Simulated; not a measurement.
# CoBr3: a trial structure relaxed, part 2 of 3

The task: take a trial cell of CoBr3 to zero force and stress.

DFT PBE, scalar-relativistic, plane waves, PAW. The steps go on from the part before.

## (4) Relaxation repeated from the relaxed cell

The input, input.yaml:

```yaml
crystal:
  lattice:
    - [0.0, 3.5887987137, 3.5887987137]
    - [3.5887987137, 0.0, 3.5887987137]
    - [3.5887987137, 3.5887987137, 0.0]
  atoms:
    - { symbol: Co, position: [0.5, 0.5, 0.5], spin: 2.67 }
    - { symbol: Br, position: [0.75, 0.75, 0.75] }
    - { symbol: Br, position: [0.25, 0.25, 0.25] }
    - { symbol: Br, position: [0.0, 0.0, 0.0], spin: -0.36 }
basis:
  ecutwfc: 420
kpoints:
  mp_grid: { grid: [12, 12, 12] }
hamiltonian:
  xc: pbe
scf:
  occupations: { method: gaussian, width: 0.1 }
output:
  forces: true
  stress: true
  eigenvalues: true
  populations: true
  write_density: true
  write_potential: true
  elf: true
  volumetric_format: npy
magnetization:
  spin_polarized: true
relax:
  adjacent_minimum: "off"
  f_tol: 0.01
  max_steps: 80
  cell: { stress_tol: 0.05 }
```

On the command line:

```bash
$ dft run input.yaml --threads 1 --pin off --max-ram 2048MiB --backend cpu --events-out ev --progress --plain --runs-dir out
```

Output:

```text
Warning: RAYON_NUM_THREADS=1 ignored (pool sized by the plan → 1); use --threads N
Engine: dft, aarch64-unknown-linux-gnu
Pseudopotentials: kind: paw
Pseudopotential: Co, paw, valence charge 17, recommended cutoff 420 eV (normal), Co.paw
Pseudopotential: Br, paw, valence charge 7, recommended cutoff 420 eV (normal), Br.paw
Functional definition: PBE
  parameter kappa = 0.804
  parameter beta = 0.06672455060314922
  exchange = pbe_x(kappa = kappa, mu = beta*pi^2/3)
  correlation = pbe_c(beta = beta)
Crystal: 4 atoms, lattice volume = 92.444 Å³
Basis set: ecut = 420 eV, 1807 PW (Γ), exchange–correlation on 72×72×72 points (8 copies of the dense FFT grid, shifted against one another)
Bands: 25, of which v1, the nominal top of the filled ones, is band 19 counted from 1 (18 counted from 0)
Symmetry: 48 space group operations
Space group: Fm-3m (ITA 225), of the structure as read, at distance tolerance 4.5e-5 Å
Magnetic group: BNS 225.116 (UNI 1618), of the structure as read, at distance tolerance 4.5e-5 Å
k-points: 72 of 1728
Non-local potential: Co, projectors of the file, l = 0: 3, l = 1: 2, l = 2: 3, l = 3: 1
Non-local potential: Br, projectors of the file, l = 0: 2, l = 1: 2, l = 2: 2
PAW form: soft (Blöchl's): semilocal exchange-correlation on the pseudo side does not see the compensation charge
PAW one-centre angular grid: Co, 590 points (default); XC on 64 Gauss nodes
PAW one-centre angular grid: Br, 110 points (default); XC on 64 Gauss nodes
Initial density: superposition of atomic densities (chi_scale 0.1, normalization cell, long waves kept (reshape's long-wave potential 0.00 eV rms))
Starting moments: Σ|m| = 3.03 μB on 2 of 4 sites
Initial wavefunctions: pseudopotential atomic-orbital guess
Functional: x = pbe(κ = 0.804, μ = 0.2195149727645171), c = pbe(β = 0.06672455060314922)
SCF iter   1: F=—  HF=-13472.051736 eV  |F-HF|=—  |Δ(HF+E_count)|=         —  Δρ=7.99e-2 (↑3.73e-2 ↓7.99e-2)  dr2=1.17e1  dr2_m=4.62e-1  M=1.881 μB ∫|m|=2.376 μB  β_m=0.30  ethr=3.10e-3  ⟨swp⟩=6.9  Hψ=16121  notcnv=0
Mixer restart at iter 1: flushing history
preconditioner: auto → Kerker (q_TF=auto, 2.353 Å⁻¹)  [metal: Δε(μ)=0.007 eV  Ē_g=8.162 eV  σ=0.100 eV  W_gap=0.04  n_scr=14 (ndim 8)  ℏωp=21.2 eV  f_vac=0.000  D(μ)=8.07/eV (n_scr^D=112)]
spin=Collinear: Kerker preconditioning applied to the charge; magnetization (m = ρ↑ − ρ↓) channel mixes plain (no charge-response kernel on spin).
SCF iter   2: F=—  HF=-13472.832381 eV  |F-HF|=—  |Δ(HF+E_count)|=   7.81e-1  Δρ=2.72e-2 (↑1.18e-2 ↓2.72e-2)  dr2=1.12e0  dr2_m=1.13e-1  M=2.133 μB ∫|m|=2.652 μB  β_m=0.34  ethr=3.10e-3  ⟨swp⟩=3.0  Hψ=8840  notcnv=0  defer=44
SCF iter   3: F=—  HF=-13472.908916 eV  |F-HF|=—  |Δ(HF+E_count)|=   7.65e-2  Δρ=1.83e-2 (↑8.48e-3 ↓1.83e-2)  dr2=4.25e-1  dr2_m=5.34e-2  M=2.103 μB ∫|m|=2.684 μB  β_m=0.56  ethr=2.95e-3  ⟨swp⟩=2.0  Hψ=5390  notcnv=0  defer=57
SCF iter   4: F=—  HF=-13472.916619 eV  |F-HF|=—  |Δ(HF+E_count)|=   7.70e-3  Δρ=1.29e-2 (↑4.74e-3 ↓1.29e-2)  dr2=1.78e-1  dr2_m=1.60e-2  M=2.087 μB ∫|m|=2.834 μB  β_m=0.78  ethr=1.12e-3  ⟨swp⟩=3.1  Hψ=6203  notcnv=0  defer=57
SCF iter   5: F=—  HF=-13472.986095 eV  |F-HF|=—  |Δ(HF+E_count)|=         —  Δρ=7.21e-3 (↑9.04e-4 ↓7.21e-3)  dr2=3.48e-2  dr2_m=1.02e-2  M=2.043 μB ∫|m|=2.926 μB  β_m=0.78  ethr=4.68e-4  ⟨swp⟩=2.0  Hψ=5940  notcnv=0  defer=135
Mixer restart at iter 5: flushing history
SCF iter   6: F=—  HF=-13472.999241 eV  |F-HF|=—  |Δ(HF+E_count)|=   1.31e-2  Δρ=3.73e-3 (↑3.73e-3 ↓2.50e-3)  dr2=1.52e-2  dr2_m=4.92e-4  M=2.033 μB ∫|m|=2.912 μB  β_m=0.70  ethr=9.16e-5  ⟨swp⟩=2.0  Hψ=7118  notcnv=0  defer=135
SCF iter   7: F=—  HF=-13472.993746 eV  |F-HF|=—  |Δ(HF+E_count)|=   5.49e-3  Δρ=3.21e-3 (↑7.99e-4 ↓3.21e-3)  dr2=1.36e-2  dr2_m=1.32e-3  M=2.031 μB ∫|m|=2.960 μB  β_m=0.66  ethr=4.01e-5  ⟨swp⟩=2.0  Hψ=7581  notcnv=0  defer=132
SCF iter   8: F=—  HF=-13472.992610 eV  |F-HF|=—  |Δ(HF+E_count)|=   1.14e-3  Δρ=6.28e-4 (↑3.04e-4 ↓6.28e-4)  dr2=1.01e-3  dr2_m=3.08e-5  M=2.028 μB ∫|m|=2.950 μB  β_m=0.77  ethr=3.59e-5  ⟨swp⟩=2.0  Hψ=4188  notcnv=0  defer=132
SCF iter   9: F=—  HF=-13472.992492 eV  |F-HF|=—  |Δ(HF+E_count)|=   1.18e-4  Δρ=3.46e-4 (↑1.04e-4 ↓3.46e-4)  dr2=1.09e-4  dr2_m=1.63e-5  M=2.027 μB ∫|m|=2.939 μB  β_m=0.88  ethr=2.67e-6  ⟨swp⟩=2.0  Hψ=4319  notcnv=0  defer=132
SCF iter  10: F=—  HF=-13472.992558 eV  |F-HF|=—  |Δ(HF+E_count)|=   6.66e-5  Δρ=5.89e-5 (↑3.03e-5 ↓5.89e-5)  dr2=4.12e-6  dr2_m=6.60e-7  M=2.027 μB ∫|m|=2.940 μB  β_m=0.94  ethr=2.87e-7  ⟨swp⟩=2.0  Hψ=4418  notcnv=0  defer=132
SCF iter  11: F=—  HF=-13472.992552 eV  |F-HF|=—  |Δ(HF+E_count)|=   6.58e-6  Δρ=1.83e-5 (↑1.34e-5 ↓1.83e-5)  dr2=3.92e-7  dr2_m=1.44e-7  M=2.027 μB ∫|m|=2.939 μB  β_m=0.97  ethr=1.08e-8  ⟨swp⟩=2.0  Hψ=6314  notcnv=0  defer=132
SCF iter  12: F=—  HF=-13472.992552 eV  |F-HF|=—  |Δ(HF+E_count)|=   6.93e-7  Δρ=3.47e-6 (↑3.36e-6 ↓3.47e-6)  dr2=9.62e-8  dr2_m=4.69e-10  M=2.027 μB ∫|m|=2.939 μB  β_m=0.98  ethr=1.03e-9  ⟨swp⟩=2.0  Hψ=5766  notcnv=0  defer=132
SCF iter  13: F=—  HF=-13472.992552 eV  |F-HF|=—  |Δ(HF+E_count)|=   5.23e-9  Δρ=5.47e-6 (↑1.60e-6 ↓5.47e-6)  dr2=4.73e-8  dr2_m=3.40e-9  M=2.027 μB ∫|m|=2.939 μB  β_m=0.99  ethr=2.53e-10  ⟨swp⟩=1.8  Hψ=4836  notcnv=0  defer=132
SCF iter  14: F=-13472.992552 eV  HF=-13472.992552 eV  |F-HF|=1.15e-9  |Δ(HF+E_count)|=   2.28e-9  Δρ=1.05e-6 (↑2.79e-7 ↓1.05e-6)  dr2=1.46e-9  dr2_m=2.33e-10  M=2.027 μB ∫|m|=2.939 μB  ethr=1.24e-10  ⟨swp⟩=10.2  Hψ=24216  notcnv=0
SCF 1 converged in 14 iterations: F = -13472.992552 eV  dr2 = 1.46e-9
relax step   1: F+E_penalty+E_count = -13472.99255241 eV  Δ(F+E_penalty+E_count) = +0.000e0 eV  max|allowed force component| = 1.388e-17 eV/Å  Δτ_max = 0.0000 Å  P = +0.010 GPa  Ω = 92.444 Å³  (14 SCF iters, dr2 threshold 1.00e-7 eV, accepted)
Initial density: handed on by an earlier stage of this run
Starting moments: Σ|m| = 3.03 μB on 2 of 4 sites; this step starts from the density that it was given
Initial wavefunctions: pseudopotential atomic-orbital guess (no wavefunctions were taken with the density)
iter 1 solved again at ethr=4.29e-8 eV; its pass at ethr=3.10e-3 eV (dr2=1.63e-5 eV) is discarded
SCF iter   1: F=—  HF=-13472.992552 eV  |F-HF|=—  |Δ(HF+E_count)|=         —  Δρ=3.14e-7 (↑3.14e-7 ↓2.46e-7)  dr2=4.07e-10  dr2_m=1.48e-11  M=2.027 μB ∫|m|=2.939 μB  β_m=0.65  ethr=4.29e-8  ⟨swp⟩=5.3  Hψ=30977  notcnv=0
eigensolver tolerance schedule: the retry pair's looser diagonalisation over-reported the residual by 40043.08 of it (diagonalisation noise at 1.24 of the residual, at the tolerance the schedule requests for it); recorded, not acted on — ethr = c·dr2/N_el stays at c = 1.0e-1
preconditioner: auto → Kerker (q_TF=auto, 2.091 Å⁻¹)  [metal: Δε(μ)=0.017 eV  Ē_g=8.523 eV  σ=0.100 eV  W_gap=0.09  n_scr=14 (ndim 8)  ℏωp=21.2 eV  f_vac=0.000  D(μ)=3.44/eV (n_scr^D=26)]
spin=Collinear: Kerker preconditioning applied to the charge; magnetization (m = ρ↑ − ρ↓) channel mixes plain (no charge-response kernel on spin).
SCF iter   2: F=—  HF=-13472.992552 eV  |F-HF|=—  |Δ(HF+E_count)|=   6.77e-7  Δρ=1.27e-7 (↑1.27e-7 ↓1.15e-7)  dr2=1.79e-11  dr2_m=5.56e-12  M=2.027 μB ∫|m|=2.939 μB  β_m=0.45  ethr=1.07e-12  ⟨swp⟩=4.2  Hψ=10020  notcnv=0
SCF iter   3: F=—  HF=-13472.992552 eV  |F-HF|=—  |Δ(HF+E_count)|=  2.73e-11  Δρ=1.20e-7 (↑6.07e-8 ↓1.20e-7)  dr2=8.84e-12  dr2_m=3.08e-12  M=2.027 μB ∫|m|=2.939 μB  β_m=0.72  ethr=1.00e-12  ⟨swp⟩=1.0  Hψ=3600  notcnv=0
SCF iter   4: F=—  HF=-13472.992552 eV  |F-HF|=—  |Δ(HF+E_count)|=  2.00e-11  Δρ=8.95e-8 (↑4.80e-8 ↓8.95e-8)  dr2=6.70e-12  dr2_m=3.24e-12  M=2.027 μB ∫|m|=2.939 μB  β_m=0.86  ethr=1.00e-12  ⟨swp⟩=1.0  Hψ=3600  notcnv=0
SCF iter   5: F=—  HF=-13472.992552 eV  |F-HF|=—  |Δ(HF+E_count)|=  2.00e-11  Δρ=7.57e-8 (↑2.62e-8 ↓7.57e-8)  dr2=1.15e-11  dr2_m=1.48e-12  M=2.027 μB ∫|m|=2.939 μB  β_m=0.93  ethr=1.00e-12  ⟨swp⟩=1.0  Hψ=3600  notcnv=0
SCF iter   6: F=—  HF=-13472.992552 eV  |F-HF|=—  |Δ(HF+E_count)|=  3.64e-12  Δρ=4.69e-8 (↑3.96e-8 ↓4.69e-8)  dr2=7.52e-12  dr2_m=1.79e-13  M=2.027 μB ∫|m|=2.939 μB  β_m=0.97  ethr=1.00e-12  ⟨swp⟩=1.1  Hψ=3622  notcnv=0
SCF iter   7: F=-13472.992552 eV  HF=-13472.992552 eV  |F-HF|=2.91e-11  |Δ(HF+E_count)|=  1.82e-12  Δρ=1.53e-7 (↑2.52e-8 ↓1.53e-7)  dr2=3.06e-11  dr2_m=3.91e-12  M=2.027 μB ∫|m|=2.939 μB  ethr=1.00e-12  ⟨swp⟩=4.2  Hψ=14607  notcnv=0
SCF 2 converged in 7 iterations: F = -13472.992552 eV  dr2 = 3.06e-11
relax step   2: F+E_penalty+E_count = -13472.99255241 eV  Δ(F+E_penalty+E_count) = -9.986e-10 eV  max|allowed force component| = 1.041e-17 eV/Å  Δτ_max = 0.0000 Å  P = +0.010 GPa  Ω = 92.444 Å³  stress off target by 1.04e-2 GPa  SCF on the basis re-selected at this cell (its energy is not comparable with the rows above)  (7 SCF iters)
basis re-selected at this cell: Δ(F+E_penalty+E_count) = -9.986e-10 eV, ΔP = +0.000 GPa vs the last step (what re-selecting the basis moved, of the pressure what is left beyond the Pulay correction that the steps carried, after the strain that the cell walked since its last selection, with what the two solves' SCF thresholds leave and, on support functions, any second-order correction that the steps lacked; it is no measure of the basis error at this ecutwfc). This SCF's stress stands 1.04e-2 GPa from its target on what of the cell is left free (relax.cell.stress_tol is 5.00e-2 GPa) and its largest allowed force component is 1.04e-17 eV/Å (relax.f_tol is 1.00e-2 eV/Å): within both
SCF converged after 7 iterations
Magnetization: 2.0273 μB (20.0136 up, 17.9864 down)
Absolute magnetization: 2.9357 μB (∫|ρ↑−ρ↓|, with the PAW one-centre terms)
Spin contamination: 0.6186 ħ² per cell (⟨S²⟩ above its minimum at these occupations)
Per-site moments (μB) at R_I (Å): [(2.4317839365620295, 1.28204622774241), (-0.01886281192953822, 1.28204622774241), (-0.018862811929538058, 1.2820462277424105), (-0.32753033731331643, 1.2820462277424103)]
Free energy (F): -13472.992552 eV
Harris-Foulkes:  -13472.992552 eV  (|F-HF|=2.91e-11)
Internal energy: -13472.975341 eV  (E = F + TS)
E sigma→0 (E₀):  -13472.983946 eV
Entropy (-TS):   -0.017212 eV (-4.303 meV/atom)
Fermi energy:    6.258021 eV
--- Per-component energies (eV) ---
  E_band       = -444.527062
  E_kinetic    = 837.622362
  E_local      = -4821.607834  (includes V_loc(G=0)·N_el)
  E_nonlocal   = 682.062970
  E_hartree    = 1948.207982
  E_xc         = -942.347798
  E_vxc        = -502.725585  (∫ρ·V_xc dr)
  E_paw        = -8263.869749  (= ΣΔE_a)
  E_vpaw       = -536.295513  (= ΣTr[D̂ρ^β])
  E_aug_tail   = 0.000158  (compensation charges beyond the density's cutoff)
  E_ewald      = -2913.043432
  E_smearing   = -0.017212  (= −TS)
  E_closure    = 0.000000  (closes the sum)
  Σ components = -13472.992552   (vs F -13472.992552, Δ=0.00e0)
--- Forces (eV/Å), atoms counted from 1 ---
  atom   1  Co     0.00000000     0.00000000     0.00000000
  atom   2  Br    -0.00000000    -0.00000000     0.00000000
  atom   3  Br     0.00000000     0.00000000     0.00000000
  atom   4  Br    -0.00000000    -0.00000000    -0.00000000
  max |Σ_I F_I| component: 1.39e-17 eV/Å
--- Stress (GPa, compression-positive) ---
        0.010398      -0.000000      -0.000000
       -0.000000       0.010398       0.000000
       -0.000000      -0.000000       0.010398
  P = ⅓ Tr σ = 0.0104 GPa (0.104 kbar)
--- Band table (eV; the first three rows and the last of 144) ---
  k-point 0 ↑: bands = ["-90.2193", "-53.5222", "-53.5222", "-53.5222", "-9.3866", "-7.7106", "-6.7366", "2.2932", "2.2932", "2.2932", "3.3202", "3.3202", "3.3202", "4.1820", "4.1820", "4.2287", "4.2287", "4.2287", "5.4859", "5.4859", "5.4859", "7.0141", "12.7696", "12.7696", "12.8227"]
  k-point 1 ↑: bands = ["-90.2194", "-53.5222", "-53.5222", "-53.5222", "-9.3555", "-7.7280", "-6.7675", "2.2293", "2.2819", "2.2819", "3.2948", "3.2948", "3.4776", "4.0932", "4.1906", "4.1906", "4.2217", "4.2217", "5.3688", "5.5354", "5.5354", "7.3775", "12.4987", "12.4987", "12.6125"]
  k-point 2 ↑: bands = ["-90.2194", "-53.5222", "-53.5222", "-53.5222", "-9.2642", "-7.7798", "-6.8543", "2.1480", "2.2495", "2.2495", "3.2495", "3.2495", "3.5811", "3.9535", "4.0958", "4.0958", "4.2932", "4.2932", "5.3406", "5.6811", "5.6811", "8.0340", "12.2397", "12.2968", "12.2968"]
  k-point 71 ↓: bands = ["-87.4383", "-50.7962", "-50.7962", "-50.7962", "-8.2297", "-8.2297", "-8.0424", "0.8891", "2.3789", "2.3789", "2.8017", "4.8244", "5.1096", "5.1475", "5.5605", "5.6750", "5.6750", "5.8763", "6.7752", "6.7752", "6.8502", "9.2610", "12.8622", "12.8622", "12.9941"]
--- Relaxed structure (1 steps of the walk, 1 accepted, 1 SCFs on fresh bases) ---
  F+E_penalty+E_count = -13472.99255241 eV   max|allowed force component| = 1.041e-17 eV/Å   (the final SCF, on the basis selected at the relaxed cell)
  cell:  # Å, volume = 92.4437 Å³
    - [0.0, 3.5887987137, 3.5887987137]
    - [3.5887987137, 0.0, 3.5887987137]
    - [3.5887987137, 3.5887987137, 0.0]
  atoms:
    - { symbol: Co, position: [0.49999999999999994, 0.49999999999999994, 0.49999999999999994] }
    - { symbol: Br, position: [0.7499999999999998, 0.7499999999999998, 0.7499999999999998] }
    - { symbol: Br, position: [0.24999999999999997, 0.24999999999999997, 0.24999999999999997] }
    - { symbol: Br, position: [0.0, 0.0, 0.0] }
--- Löwdin populations: 4 sites ---
  site symbol       q [e]    m [muB]
     0     Co     16.1409     2.4351
     1     Br      7.2329    -0.0134
     2     Br      7.2329    -0.0134
     3     Br      7.1710    -0.3731
  spilling = 0.005852 (of n_electrons = 38.000000)
```

It took 56 s on 1 thread of Arm Neoverse V1, shared host; peak memory 0.55 GiB.

The steps of the relaxation:

```csv
step,E - E(step 1) (eV/cell),largest force component (eV/Å),pressure (GPa),volume (Å³)
1,0.0000,0.0000,0.01,92.44
2,0.0000,0.0000,0.01,92.44
```

Step 1 is the start. Step 2 repeats the geometry before it on a plane-wave basis chosen anew for that cell, so its energy need not be comparable with the rows above.

Lengths and angles in the start's conventional setting:

|  | before | after | change |
| --- | --- | --- | --- |
| a (Å) | 7.178 | 7.178 | 0.0 % |
| b (Å) | 7.178 | 7.178 | 0.0 % |
| c (Å) | 7.178 | 7.178 | 0.0 % |
| volume (Å³/atom) | 23.11 | 23.11 | 0.0 % |
| shortest distance (Å) | 3.108 | 3.108 | 0.0 % |
| space group (0.01 Å) | Fm-3m | Fm-3m | same |

Forces and stress were held to the start's 48 operations: a distortion of lower symmetry was not tested.

Per atom:

| atom | moment in the atom's sphere (μB) | Löwdin electrons |
| --- | --- | --- |
| Co1 | 2.43 | 16.14 |
| Br2 | -0.02 | 7.23 |
| Br3 | -0.02 | 7.23 |
| Br4 | -0.33 | 7.17 |

The Löwdin counts miss 0.22 of the 38 electrons, which the atomic orbitals do not span, so they are no charges.

The maps below are laid out on this run's own conventional cell (a, b, c = 7.178, 7.178, 7.178 Å).

Density in a lattice plane of the grid's cell (edges 7.18 and 7.18 Å, at 0.000 of the third edge), which holds Co and Br.

Values in e/Å³, 12 rows by 12 columns:
```
 1.17  0.89  0.19  0.06  0.09  0.66  4.22  0.68  0.09  0.06  0.19  0.89
 0.30  0.19  0.08  0.06  0.07  0.09  0.15  0.09  0.07  0.06  0.08  0.19
 0.06  0.06  0.06  0.08  0.06  0.06  0.06  0.06  0.06  0.07  0.06  0.06
 0.15  0.09  0.07  0.06  0.08  0.19  0.30  0.19  0.08  0.06  0.07  0.09
 4.22  0.66  0.09  0.06  0.19  0.89  1.17  0.89  0.19  0.06  0.09  0.68
57.25  4.22  0.15  0.06  0.30  1.17  0.08  1.17  0.30  0.06  0.15  4.22
 4.22  0.68  0.09  0.06  0.19  0.89  1.17  0.89  0.19  0.06  0.09  0.66
 0.15  0.09  0.07  0.06  0.08  0.19  0.30  0.19  0.08  0.06  0.07  0.09
 0.06  0.06  0.06  0.07  0.06  0.06  0.06  0.06  0.06  0.08  0.06  0.06
 0.30  0.19  0.08  0.06  0.07  0.09  0.15  0.09  0.07  0.06  0.08  0.19
 1.17  0.89  0.19  0.06  0.09  0.68  4.22  0.66  0.09  0.06  0.19  0.89
 0.08  1.17  0.30  0.06  0.15  4.22 57.25  4.22  0.15  0.06  0.30  1.17
```
Columns run along the first of these edges and rows up along the second, over one cell in 12 and 12 even steps from the bottom left corner. Atoms in the plane (fractional): Co at (0.00, 0.50), Co at (0.50, 0.00), Br at (0.00, 0.00), Br at (0.50, 0.50).

ELF in the same plane.

Values, 12 rows by 12 columns:
```
0.67 0.87 0.50 0.05 0.09 0.15 0.54 0.16 0.09 0.05 0.50 0.88
0.73 0.50 0.07 0.05 0.07 0.09 0.17 0.09 0.07 0.05 0.07 0.50
0.06 0.05 0.05 0.05 0.05 0.05 0.06 0.05 0.05 0.05 0.05 0.05
0.17 0.09 0.07 0.05 0.07 0.50 0.73 0.50 0.07 0.05 0.07 0.09
0.54 0.15 0.09 0.05 0.50 0.87 0.67 0.88 0.50 0.05 0.09 0.16
0.98 0.54 0.17 0.06 0.73 0.67 0.02 0.67 0.73 0.06 0.17 0.54
0.54 0.16 0.09 0.05 0.50 0.88 0.67 0.87 0.50 0.05 0.09 0.15
0.17 0.09 0.07 0.05 0.07 0.50 0.73 0.50 0.07 0.05 0.07 0.09
0.06 0.05 0.05 0.05 0.05 0.05 0.06 0.05 0.05 0.05 0.05 0.05
0.73 0.50 0.07 0.05 0.07 0.09 0.17 0.09 0.07 0.05 0.07 0.50
0.67 0.88 0.50 0.05 0.09 0.16 0.54 0.15 0.09 0.05 0.50 0.87
0.02 0.67 0.73 0.06 0.17 0.54 0.98 0.54 0.17 0.06 0.73 0.67
```
Columns run along the first of these edges and rows up along the second, over one cell in 12 and 12 even steps from the bottom left corner. Atoms in the plane (fractional): Co at (0.00, 0.50), Co at (0.50, 0.00), Br at (0.00, 0.00), Br at (0.50, 0.50).

Both are smooth fields of the valence electrons: close to the nuclei they are not physical.

Spin density (up less down) in a lattice plane of the grid's cell (edges 7.18 and 7.18 Å, at 0.000 of the third edge), which holds Co and Br.

Values in e/Å³, 12 rows by 12 columns:
```
-0.07 -0.05 -0.01  0.00  0.01  0.18 -0.03  0.19  0.01  0.00 -0.01 -0.05
-0.02 -0.01  0.00  0.00  0.00  0.01  0.00  0.01  0.00  0.00  0.00 -0.01
 0.00  0.00  0.00  0.00  0.00  0.00  0.00  0.00  0.00  0.00  0.00  0.00
 0.00  0.01  0.00  0.00  0.00 -0.01 -0.02 -0.01  0.00  0.00  0.00  0.01
-0.03  0.18  0.01  0.00 -0.01 -0.05 -0.07 -0.05 -0.01  0.00  0.01  0.19
 9.76 -0.03  0.00  0.00 -0.02 -0.07  0.04 -0.07 -0.02  0.00  0.00 -0.03
-0.03  0.19  0.01  0.00 -0.01 -0.05 -0.07 -0.05 -0.01  0.00  0.01  0.18
 0.00  0.01  0.00  0.00  0.00 -0.01 -0.02 -0.01  0.00  0.00  0.00  0.01
 0.00  0.00  0.00  0.00  0.00  0.00  0.00  0.00  0.00  0.00  0.00  0.00
-0.02 -0.01  0.00  0.00  0.00  0.01  0.00  0.01  0.00  0.00  0.00 -0.01
-0.07 -0.05 -0.01  0.00  0.01  0.19 -0.03  0.18  0.01  0.00 -0.01 -0.05
 0.04 -0.07 -0.02  0.00  0.00 -0.03  9.76 -0.03  0.00  0.00 -0.02 -0.07
```
Columns run along the first of these edges and rows up along the second, over one cell in 12 and 12 even steps from the bottom left corner. Atoms in the plane (fractional): Co at (0.00, 0.50), Co at (0.50, 0.00), Br at (0.00, 0.00), Br at (0.50, 0.50).

Maxima of ELF outside the ion cores: 0.90 in the shell around Br, 0.8 Å from Br.

(Continued in part 3 of 3.)
